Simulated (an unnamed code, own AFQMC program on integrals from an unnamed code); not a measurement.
# GeH₂O (singlet): quantum Monte Carlo beside coupled cluster at angle O2–Ge1–H3 = 122.7°, cc-pVDZ

How near does AFQMC come to the top of the ladder for GeH₂O (singlet)?

Computed with the unnamed code, Gaussian basis, and an in-house AFQMC program on its integrals; all values are calculated. Level: cc-pVDZ, frozen cores.

The runs, in order: PBE (unrestricted); r2SCAN (unrestricted); PBE0 (unrestricted); B3LYP (unrestricted); wB97M-V (unrestricted); B2PLYP (unrestricted); CCSD(T) on RHF; CCSDT(Q) on RHF; Phaseless AFQMC, CISD trial on RHF; Free-projection AFQMC, CID trial on RHF; UHF; CCSD(T) on UHF; CCSDT(Q) on UHF; Phaseless AFQMC, CISD trial on UHF; Free-projection AFQMC, CID trial on UHF.

8 further runs of the same task are left out: 1 for a known fault of the program, 7 that didn't finish.

**1. The geometry**

The geometry derives from a PBE0/def2-TZVP stationary point (not a proven minimum). One angle is set to the value named; bond lengths are kept. No spin-orbit coupling is included. The filled d shell of Ge may be among the frozen orbitals whatever the setting's name suggests; the logs give the count.

4 atoms, charge 0, spin multiplicity 1.

Atoms are counted from 1 here; the program's logs count them from 0.

Bond lengths: Ge1–O2 1.791 Å, Ge1–H3 1.599 Å, O2–H4 0.961 Å. Angles: O2–Ge1–H3 122.7°, Ge1–O2–H4 111.5°.

**2. PBE (unrestricted)**

in.yaml reads:

```yaml
crystal:
  periodic: [false, false, false]
  atoms:
    - {symbol: Ge, position_ang: [0.000000, 0.045969, 0.327063]}
    - {symbol: O, position_ang: [0.000000, -0.230158, -1.442140]}
    - {symbol: H, position_ang: [0.000000, 1.508754, 0.973119]}
    - {symbol: H, position_ang: [0.000000, -1.168221, -1.652233]}
basis:
  gaussian: {orbitals: cc-pVDZ}
magnetization: {spin_polarized: true, initial_magnetization: 0}
hamiltonian: {xc: {name: PBE}}
output: {orbitals: {seedname: orbitals}}
```

Started as:

```console
$ dft run in.yaml --threads 1 --pin off --events-out ev --progress --plain --max-ram 1382MiB
```

Standard output:

```text
Functional definition: PBE
  name "PBE"
  cite "Perdew, Burke & Ernzerhof, Phys. Rev. Lett. 77, 3865 (1996) doi:10.1103/PhysRevLett.77.3865"
  parent pbe
  parameter kappa = 0.804
  parameter beta = 0.06672455060314922
  exchange = pbe_x(kappa = kappa, mu = beta*pi^2/3)
  correlation = pbe_c(beta = beta)
626 factors; their error is unknown
mean field evaluation 1: about -58579.3808 eV, gradient 4.0e1 eV
mean field evaluation 2: about -58506.1006 eV, gradient 1.2e2 eV
mean field evaluation 4: about -58584.8860 eV, gradient 7.1e0 eV
mean field evaluation 8: about -58585.3135 eV, gradient 1.7e-1 eV
mean field evaluation 16: about -58585.2973 eV, gradient 1.6e-5 eV
mean field -58585.29727193 eV, -2152.9699642028 hartree, gradient 1.5e-5 eV, S^2 0.000000; 1 other end points of the search recorded, 0 dependent functions left out
reference -58585.29729760 eV, -2152.9699651461 hartree; 21, 21 occupied and 30, 30 virtual orbitals, 626 factors
Total energy: -58585.29729760 eV, -2152.9699651461 hartree
```

It took 0.51 s on 1 thread of AMD EPYC 9R45 (Zen 5), shared host.

From the report: ⟨S²⟩ of the determinant 0.000 (pure singlet: 0.00).

**3. r2SCAN (unrestricted)**

in.yaml: that of step 2 with these lines changed.

```diff
@@ -10,3 +10,2 @@
 magnetization: {spin_polarized: true, initial_magnetization: 0}
-hamiltonian: {xc: {name: PBE}}
-output: {orbitals: {seedname: orbitals}}
+hamiltonian: {xc: {name: r2SCAN}}
```

Same command.

Standard output:

```text
Functional definition: r2SCAN
  name "r2SCAN"
  cite "Furness, Kaplan, Ning, Perdew & Sun, J. Phys. Chem. Lett. 11, 8208 (2020) doi:10.1021/acs.jpclett.0c02405"
  cite "Furness, Kaplan, Ning, Perdew & Sun, J. Phys. Chem. Lett. 11, 9248 (2020) doi:10.1021/acs.jpclett.0c03077"
  parent r2scan
  parameter k0 = 0.174
  parameter k1 = 0.065
  parameter a1 = 4.9479
  exchange = r2scan_x(k0 = k0, k1 = k1, a1 = a1)
  correlation = r2scan_c
626 factors; their error is unknown
mean field evaluation 1: about -58589.6945 eV, gradient 3.7e1 eV
mean field evaluation 2: about -58534.1880 eV, gradient 1.0e2 eV
mean field evaluation 4: about -58594.4886 eV, gradient 4.1e0 eV
mean field evaluation 8: about -58594.6224 eV, gradient 7.0e-2 eV
mean field evaluation 16: about -58594.6224 eV, gradient 6.6e-5 eV
mean field -58594.62238016 eV, -2153.3126556093 hartree, gradient 8.8e-6 eV, S^2 0.000000; 1 other end points of the search recorded, 0 dependent functions left out
reference -58594.62238892 eV, -2153.3126559311 hartree; 21, 21 occupied and 30, 30 virtual orbitals, 626 factors
Total energy: -58594.62238892 eV, -2153.3126559311 hartree
```

Run time: 2 s. Hardware: 1 thread of AMD EPYC 9R45 (Zen 5), shared host.

From the report: ⟨S²⟩ of the determinant 0.000 (pure singlet: 0.00).

**4. PBE0 (unrestricted)**

in.yaml: that of step 3 with these lines changed.

```diff
@@ -10,2 +10,3 @@
 magnetization: {spin_polarized: true, initial_magnetization: 0}
-hamiltonian: {xc: {name: r2SCAN}}
+hamiltonian: {xc: {name: PBE0}}
+output: {orbitals: {seedname: orbitals}}
```

Same command.

Standard output:

```text
Functional definition: PBE0
  name "PBE0"
  cite "Adamo & Barone, J. Chem. Phys. 110, 6158 (1999) doi:10.1063/1.478522"
  cite "Perdew, Burke & Ernzerhof, Phys. Rev. Lett. 77, 3865 (1996) doi:10.1103/PhysRevLett.77.3865"
  parent pbe
  parameter a = 0.25
  parameter kappa = 0.804
  parameter beta = 0.06672455060314922
  exchange = (1 - a)*pbe_x(kappa = kappa, mu = beta*pi^2/3) + a*exact_x
  correlation = pbe_c(beta = beta)
543 factors; integrals over basis functions are off by at most 1.4e-3 eV
mean field evaluation 1: about -58582.3219 eV, gradient 3.4e1 eV
mean field evaluation 2: about -58554.2806 eV, gradient 8.4e1 eV
mean field evaluation 4: about -58586.5859 eV, gradient 1.7e0 eV
mean field evaluation 8: about -58586.6512 eV, gradient 1.0e-1 eV
mean field evaluation 16: about -58586.6512 eV, gradient 2.1e-5 eV
mean field -58586.65122667 eV, -2153.0197211217 hartree, gradient 2.1e-5 eV, S^2 0.000000; 1 other end points of the search recorded, 0 dependent functions left out
reference -58586.65124594 eV, -2153.0197218296 hartree; 21, 21 occupied and 30, 30 virtual orbitals, 543 factors
Total energy: -58586.65124594 eV, -2153.0197218296 hartree
```

Wall time 0.81 s (1 thread of AMD EPYC 9R45 (Zen 5), shared host).

From the report: ⟨S²⟩ of the determinant 0.000 (pure singlet: 0.00).

**5. B3LYP (unrestricted)**

in.yaml: that of step 4 with these lines changed.

```diff
@@ -10,3 +10,2 @@
 magnetization: {spin_polarized: true, initial_magnetization: 0}
-hamiltonian: {xc: {name: PBE0}}
-output: {orbitals: {seedname: orbitals}}
+hamiltonian: {xc: {name: B3LYP}}
```

The command is unchanged.

Standard output (excerpt; [...] marks lines left out):

```text
Functional definition: B3LYP
  name "B3LYP"
  cite "Stephens, Devlin, Chabalowski & Frisch, J. Phys. Chem. 98, 11623 (1994) doi:10.1021/j100096a001"
  cite "Becke, Phys. Rev. A 38, 3098 (1988) doi:10.1103/PhysRevA.38.3098"
  cite "Lee, Yang & Parr, Phys. Rev. B 37, 785 (1988) doi:10.1103/PhysRevB.37.785"
  cite "Vosko, Wilk & Nusair, Can. J. Phys. 58, 1200 (1980) doi:10.1139/p80-159"
[...]
543 factors; integrals over basis functions are off by at most 1.4e-3 eV
[...]
mean field -58597.39768465 eV, -2153.4146461680 hartree, gradient 3.2e-5 eV, S^2 0.000000; 1 other end points of the search recorded, 0 dependent functions left out
reference -58597.39786234 eV, -2153.4146526982 hartree; 21, 21 occupied and 30, 30 virtual orbitals, 543 factors
Total energy: -58597.39786234 eV, -2153.4146526982 hartree
```

Wall time 0.78 s (1 thread of AMD EPYC 9R45 (Zen 5), shared host).

From the report: ⟨S²⟩ of the determinant 0.000 (pure singlet: 0.00).

**6. wB97M-V (unrestricted)**

in.yaml: that of step 5 with these lines changed.

```diff
@@ -10,2 +10,3 @@
 magnetization: {spin_polarized: true, initial_magnetization: 0}
-hamiltonian: {xc: {name: B3LYP}}
+hamiltonian: {xc: {name: wB97M-V}}
+output: {orbitals: {seedname: orbitals}}
```

The command is unchanged.

Standard output (excerpt; [...] marks lines left out):

```text
Functional definition: wB97M-V
  name "wB97M-V"
  cite "Mardirossian & Head-Gordon, J. Chem. Phys. 144, 214110 (2016) doi:10.1063/1.4952647"
  cite "Becke, J. Chem. Phys. 107, 8554 (1997) doi:10.1063/1.475007"
  cite "Vydrov & Van Voorhis, J. Chem. Phys. 133, 244103 (2010) doi:10.1063/1.3521275"
  # Of w^i u^j: cxij and so on, Table III.
[...]
  gx(w, u) = 1 - cx + cx01*u + cx10*w
  gss(w, u) = css00 + css04*u^4 + css10*w + css20*w^2 + css43*w^4*u^3
  gos(w, u) = cos00 + cos10*w + (cos20 + cos21*u)*w^2 + (cos60 + cos61*u)*w^6
[...]
      + integral(e_c_pw_mod_opposite_spin*gos(b97_w_opposite, b97_u_opposite)) + vv10(b, c)
543 factors; integrals over basis functions are off by at most 1.4e-3 eV
147 factors; integrals over basis functions are off by at most 4.6e-6 eV
[...]
mean field -58592.22803722 eV, -2153.2246651292 hartree, gradient 2.8e-6 eV, S^2 0.000000; 1 other end points of the search recorded, 0 dependent functions left out
reference -58592.22806857 eV, -2153.2246662812 hartree; 21, 21 occupied and 30, 30 virtual orbitals, 543 factors
Total energy: -58592.22806857 eV, -2153.2246662812 hartree
```

It took 3.1 s on 1 thread of AMD EPYC 9R45 (Zen 5), shared host.

From the report: ⟨S²⟩ of the determinant 0.000 (pure singlet: 0.00).

**7. B2PLYP (unrestricted)**

in.yaml: that of step 6 with these lines changed.

```diff
@@ -10,3 +10,3 @@
 magnetization: {spin_polarized: true, initial_magnetization: 0}
-hamiltonian: {xc: {name: wB97M-V}}
-output: {orbitals: {seedname: orbitals}}
+hamiltonian: {xc: {name: B2PLYP}}
+correlation: {electrons: outside_noble_gas}
```

The command is unchanged.

Standard output (excerpt; [...] marks lines left out):

```text
Functional definition: B2PLYP
  name "B2PLYP"
  cite "Grimme, J. Chem. Phys. 124, 034108 (2006) doi:10.1063/1.2148954"
  cite "Becke, Phys. Rev. A 38, 3098 (1988) doi:10.1103/PhysRevA.38.3098"
  cite "Lee, Yang & Parr, Phys. Rev. B 37, 785 (1988) doi:10.1103/PhysRevB.37.785"
[...]
543 factors; integrals over basis functions are off by at most 1.4e-3 eV
[...]
mean field -58580.42190444 eV, -2152.7907977519 hartree, gradient 4.2e-6 eV, S^2 0.000000; 2 other end points of the search recorded, 0 dependent functions left out
15 core orbitals not correlated: weight in the atoms' cores, before any rotation towards them, 0.993 or more for the frozen orbitals, at most 0.010 for the correlated occupied ones
reference -58580.42201711 eV, -2152.7908018928 hartree; 6, 6 occupied and 30, 30 virtual orbitals, 543 factors
second order -9.30465456 eV of doubles, -0.00000000 eV of singles
Total energy: -58582.93427385 eV, -2152.8831256248 hartree
```

It took 1.3 s on 1 thread of AMD EPYC 9R45 (Zen 5), shared host.

From the report: ⟨S²⟩ of the determinant 0.000 (pure singlet: 0.00).

**8. CCSD(T) on RHF**

in.yaml: that of step 7 with these lines changed.

```diff
@@ -9,4 +9,3 @@
   gaussian: {orbitals: cc-pVDZ}
-magnetization: {spin_polarized: true, initial_magnetization: 0}
-hamiltonian: {xc: {name: B2PLYP}}
-correlation: {electrons: outside_noble_gas}
+magnetization: {spin_polarized: false}
+correlation: {method: ccsd_t, electrons: outside_noble_gas, hamiltonian_folder: ham}
```

Same command.

Standard output (excerpt; [...] marks lines left out):

```text
Functional definition: HF
  name "HF"
  cite "Fock, Z. Phys. 61, 126 (1930) doi:10.1007/BF01340294"
  parent pbe
[...]
543 factors; integrals over basis functions are off by at most 1.4e-3 eV
[...]
mean field -58540.64610421 eV, -2151.3290640546 hartree, gradient 1.0e-6 eV, S^2 0.000000; 0 other end points of the search recorded, 0 dependent functions left out; unrestricted orbitals would lower it
15 core orbitals not correlated: weight in the atoms' cores, before any rotation towards them, 0.995 or more for the frozen orbitals, at most 0.007 for the correlated occupied ones
reference -58540.64610421 eV, -2151.3290640546 hartree; 6, 6 occupied and 30, 30 virtual orbitals, 543 factors
second order -7.44944714 eV of doubles, -0.00000000 eV of singles
cycle   1  -7.67251392 eV  change   -2.2e-1 eV  update   9.4e-2
[...]
cycle  11  -8.03735356 eV  change   -8.0e-6 eV  update   6.1e-6
perturbative correction -0.20760264 eV, -0.0076292564 hartree
Total energy: -58548.89106041 eV, -2151.6320606065 hartree
```

It took 0.39 s on 1 thread of AMD EPYC 9R45 (Zen 5), shared host.

From the report: correlation -8.2450 eV; T1 0.021; largest double amplitude 0.09.

This run also writes the integrals to the folder ham.

**9. CCSDT(Q) on RHF**

in.yaml: that of step 8 with these lines changed.

```diff
@@ -10,2 +10,2 @@
 magnetization: {spin_polarized: false}
-correlation: {method: ccsd_t, electrons: outside_noble_gas, hamiltonian_folder: ham}
+correlation: {method: ccsdt_q, electrons: outside_noble_gas}
```

Launched as before.

Standard output (excerpt; [...] marks lines left out):

```text
Functional definition: HF
  name "HF"
  cite "Fock, Z. Phys. 61, 126 (1930) doi:10.1007/BF01340294"
  parent pbe
[...]
969 factors; integrals over basis functions are off by at most 1.4e-7 eV
[...]
mean field -58540.64631470 eV, -2151.3290717899 hartree, gradient 2.5e-6 eV, S^2 0.000000; 0 other end points of the search recorded, 0 dependent functions left out; unrestricted orbitals would lower it
15 core orbitals not correlated: weight in the atoms' cores, before any rotation towards them, 0.995 or more for the frozen orbitals, at most 0.007 for the correlated occupied ones
reference -58540.64631470 eV, -2151.3290717899 hartree; 6, 6 occupied and 30, 30 virtual orbitals, 969 factors
second order -7.44948054 eV of doubles, -0.00000000 eV of singles
cycle   1  -7.67251929 eV  change   -2.2e-1 eV  update   1.0e-1
[...]
cycle  17  -8.26349759 eV  change    9.9e-7 eV  update   7.9e-7
perturbative correction -0.02673405 eV, -0.0009824581 hartree
Total energy: -58548.93654634 eV, -2151.6337321834 hartree
```

It took 2.7 s on 1 thread of AMD EPYC 9R45 (Zen 5), shared host.

From the report: correlation -8.2902 eV; T1 0.021; largest double amplitude 0.10.

**10. Phaseless AFQMC, CISD trial on RHF**

It reads the integrals that the CCSD(T) run on this determinant wrote.

Started as:

```console
$ afqmc ham --method phaseless --trial cisd --walkers 60 --populations 1 --least-time 40 --time-step 0.005 --steps-per-block 50 --equilibration-blocks 28 --max-blocks 300 --target-error 0.00042 --factor-cut 1e-05 --seed 4982 --release-times 0.24,0.51,0.99,1.62,2.4 --release-step 0.03 --release-every 4 --taylor-order 6
```

Standard output:

```text
orbitals 36  electrons 6 6  factors 283 of 543
reference energy -2151.32906405 Eh
CCSD correlation -0.29536716 Eh in 11 cycles, weight of the determinant in the CISD state 0.8757
energy of the start -2151.624431 Eh
 block  time / (1/Eh)  mean weight  energy / Eh
     1     0.250  1.0004  -2151.622090
     2     0.500  0.9986  -2151.622146
     3     0.750  1.0030  -2151.625648
     4     1.000  1.0025  -2151.626265
     5     1.250  0.9993  -2151.627501
     6     1.500  0.9978  -2151.635527
     7     1.750  0.9986  -2151.642585
     8     2.000  0.9991  -2151.651011
     9     2.250  1.0018  -2151.649379
    10     2.500  1.0026  -2151.636310
    17     4.250  0.9995  -2151.643402
    25     6.250  0.9988  -2151.629605
    33     8.250  1.0032  -2151.636844
    41    10.250  0.9995  -2151.637296
    49    12.250  1.0006  -2151.641589
    57    14.250  0.9997  -2151.625899
    65    16.250  1.0011  -2151.632066
    73    18.250  1.0026  -2151.627753
    81    20.250  1.0003  -2151.627375
    89    22.250  1.0005  -2151.647564
    97    24.250  1.0023  -2151.634827
   105    26.250  1.0018  -2151.640590
   113    28.250  0.9998  -2151.634497
   121    30.250  0.9975  -2151.635740
   129    32.250  1.0024  -2151.629838
   137    34.250  1.0011  -2151.626452
   145    36.250  1.0008  -2151.642392
   153    38.250  1.0006  -2151.628735
   161    40.250  1.0012  -2151.631778
   169    42.250  0.9961  -2151.629409
   177    44.250  0.9977  -2151.644040
   185    46.250  0.9994  -2151.640442
   193    48.250  1.0009  -2151.627708
   201    50.250  0.9975  -2151.630616
   209    52.250  0.9994  -2151.632320
   217    54.250  0.9997  -2151.629441
   225    56.250  1.0012  -2151.629126
   233    58.250  0.9994  -2151.634476
   241    60.250  0.9995  -2151.626290
   249    62.250  1.0014  -2151.631840
   257    64.250  0.9981  -2151.639303
   265    66.250  1.0004  -2151.628733
   273    68.250  0.9994  -2151.631394
   281    70.250  1.0030  -2151.645171
   289    72.250  0.9994  -2151.626957
   297    74.250  0.9978  -2151.628256
   305    76.250  1.0021  -2151.636216
   313    78.250  0.9991  -2151.633678
   321    80.250  0.9998  -2151.625665
blocks merged  error / Eh  count
     1  0.000411  300
     2  0.000484  150
     4  0.000532  75
     8  0.000577  37
    16  0.000648  18
    32  0.000714  9
released: time / (1/Eh)  energy / Eh  error  mean overlap
  0.24  -2151.633410  0.000740  0.9900
  0.51  -2151.633504  0.000729  0.9831
  0.99  -2151.633011  0.000651  0.9946
  1.62  -2151.633590  0.000849  1.0029
  2.40  -2151.633468  0.000969  0.9948
energy -2151.633532 +/- 0.000648 Eh
```

Energy -58548.9311 ± 0.0176 eV. Caveats: constraint bias not in the error; error above the target.

**11. Free-projection AFQMC, CID trial on RHF (settings varied)**

It reads the integrals that the CCSD(T) run on this determinant wrote.

Started as:

```console
$ afqmc ham --method free --trial cid --walkers 20 --time-step 0.08 --max-blocks 60 --target-error 0.00084 --factor-cut 1e-05 --seed 7580 --times 0.0,0.48,0.96,2.0,3.04,4.0 --taylor-order 10
```

Standard output:

```text
orbitals 36  electrons 6 6  factors 283 of 543
reference energy -2151.32906405 Eh
CCSD correlation -0.29536716 Eh in 11 cycles, weight of the determinant in the CISD state 0.8757
repeat  energy at the last time / Eh  error
    10  -2151.625255  0.008051
    20  -2151.627784  0.004095
    30  -2151.630878  0.003359
    40  -2151.631956  0.002820
    50  -2151.633203  0.002468
    60  -2151.634244  0.002404
time / (1/Eh)  energy / Eh  error  mean overlap
  0.00  -2151.625334  0.001532  1.1319
  0.48  -2151.631564  0.000849  1.1071
  0.96  -2151.632458  0.000849  1.1009
  2.00  -2151.634158  0.000868  1.0832
  3.04  -2151.634114  0.001602  0.9831
  4.00  -2151.634244  0.002404  1.0201
energy -2151.634244 +/- 0.002404 Eh
```

Energy -58548.9505 ± 0.0654 eV. Caveats: remainder of the start not in the error; error above the target.

**12. UHF**

in.yaml: that of step 9 with these lines changed.

```diff
@@ -9,3 +9,4 @@
   gaussian: {orbitals: cc-pVDZ}
-magnetization: {spin_polarized: false}
-correlation: {method: ccsdt_q, electrons: outside_noble_gas}
+magnetization: {spin_polarized: true, initial_magnetization: 0}
+hamiltonian: {xc: hf}
+output: {orbitals: {seedname: orbitals}}
```

Started as:

```console
$ dft run in.yaml --threads 1 --pin off --events-out ev --progress --plain --max-ram 1382MiB
```

Standard output:

```text
Functional definition: HF
  name "HF"
  cite "Fock, Z. Phys. 61, 126 (1930) doi:10.1007/BF01340294"
  parent pbe
  exchange = exact_x
  correlation = 0
543 factors; integrals over basis functions are off by at most 1.4e-3 eV
mean field evaluation 1: about -58538.3567 eV, gradient 2.4e1 eV
mean field evaluation 2: about -58538.3596 eV, gradient 2.4e1 eV
mean field evaluation 4: about -58540.6145 eV, gradient 1.4e0 eV
mean field evaluation 8: about -58540.6461 eV, gradient 6.3e-4 eV
mean field evaluation 16: about -58540.6971 eV, gradient 3.2e-2 eV
mean field evaluation 32: about -58540.0475 eV, gradient 3.8e0 eV
mean field evaluation 64: about -58540.6461 eV, gradient 2.9e-5 eV
mean field -58540.69730887 eV, -2151.3309457910 hartree, gradient 2.3e-5 eV, S^2 0.304776; 3 other end points of the search recorded, 0 dependent functions left out
reference -58540.69730887 eV, -2151.3309457910 hartree; 21, 21 occupied and 30, 30 virtual orbitals, 543 factors
Total energy: -58540.69730887 eV, -2151.3309457910 hartree
```

Wall time 0.6 s (1 thread of AMD EPYC 9R45 (Zen 5), shared host).

From the report: ⟨S²⟩ of the determinant 0.305 (pure singlet: 0.00).

**13. CCSD(T) on UHF**

in.yaml: that of step 12 with these lines changed.

```diff
@@ -10,3 +10,2 @@
 magnetization: {spin_polarized: true, initial_magnetization: 0}
-hamiltonian: {xc: hf}
-output: {orbitals: {seedname: orbitals}}
+correlation: {method: ccsd_t, electrons: outside_noble_gas, hamiltonian_folder: ham}
```

The command is unchanged.

Standard output (excerpt; [...] marks lines left out):

```text
Functional definition: HF
  name "HF"
  cite "Fock, Z. Phys. 61, 126 (1930) doi:10.1007/BF01340294"
  parent pbe
[...]
543 factors; integrals over basis functions are off by at most 1.4e-3 eV
[...]
mean field -58540.69730887 eV, -2151.3309457910 hartree, gradient 8.2e-6 eV, S^2 0.304776; 6 other end points of the search recorded, 0 dependent functions left out
determinant -58540.69730887 eV, -2151.3309457910 hartree, with singles and doubles -58548.63052422 eV, -2151.6224860780 hartree
determinant -58539.18405127 eV, -2151.2753346003 hartree, with singles and doubles -58546.88800116 eV, -2151.5584495367 hartree
determinant -58540.64610421 eV, -2151.3290640546 hartree, with singles and doubles -58548.68351648 eV, -2151.6244335077 hartree
15 core orbitals not correlated: weight in the atoms' cores, before any rotation towards them, 0.994 or more for the frozen orbitals, at most 0.007 for the correlated occupied ones
reference -58540.69730887 eV, -2151.3309457910 hartree; 6, 6 occupied and 30, 30 virtual orbitals, 543 factors
second order -7.24815437 eV of doubles, -0.00000000 eV of singles
cycle   1  -7.94214575 eV  change   -8.9e-3 eV  update   1.1e-2
[...]
cycle  12  -7.97472540 eV  change   -1.4e-6 eV  update   2.2e-6
perturbative correction -0.21070647 eV, -0.0077433200 hartree
Total energy: -58548.88274074 eV, -2151.6317548641 hartree
```

Wall time 1.6 s (1 thread of AMD EPYC 9R45 (Zen 5), shared host).

From the report: ⟨S²⟩ of the determinant 0.305 (pure singlet: 0.00); correlation -8.1854 eV; T1 0.070; largest double amplitude 0.10.

This run also writes the integrals to the folder ham.

(Part 1 of 2 ends here.)
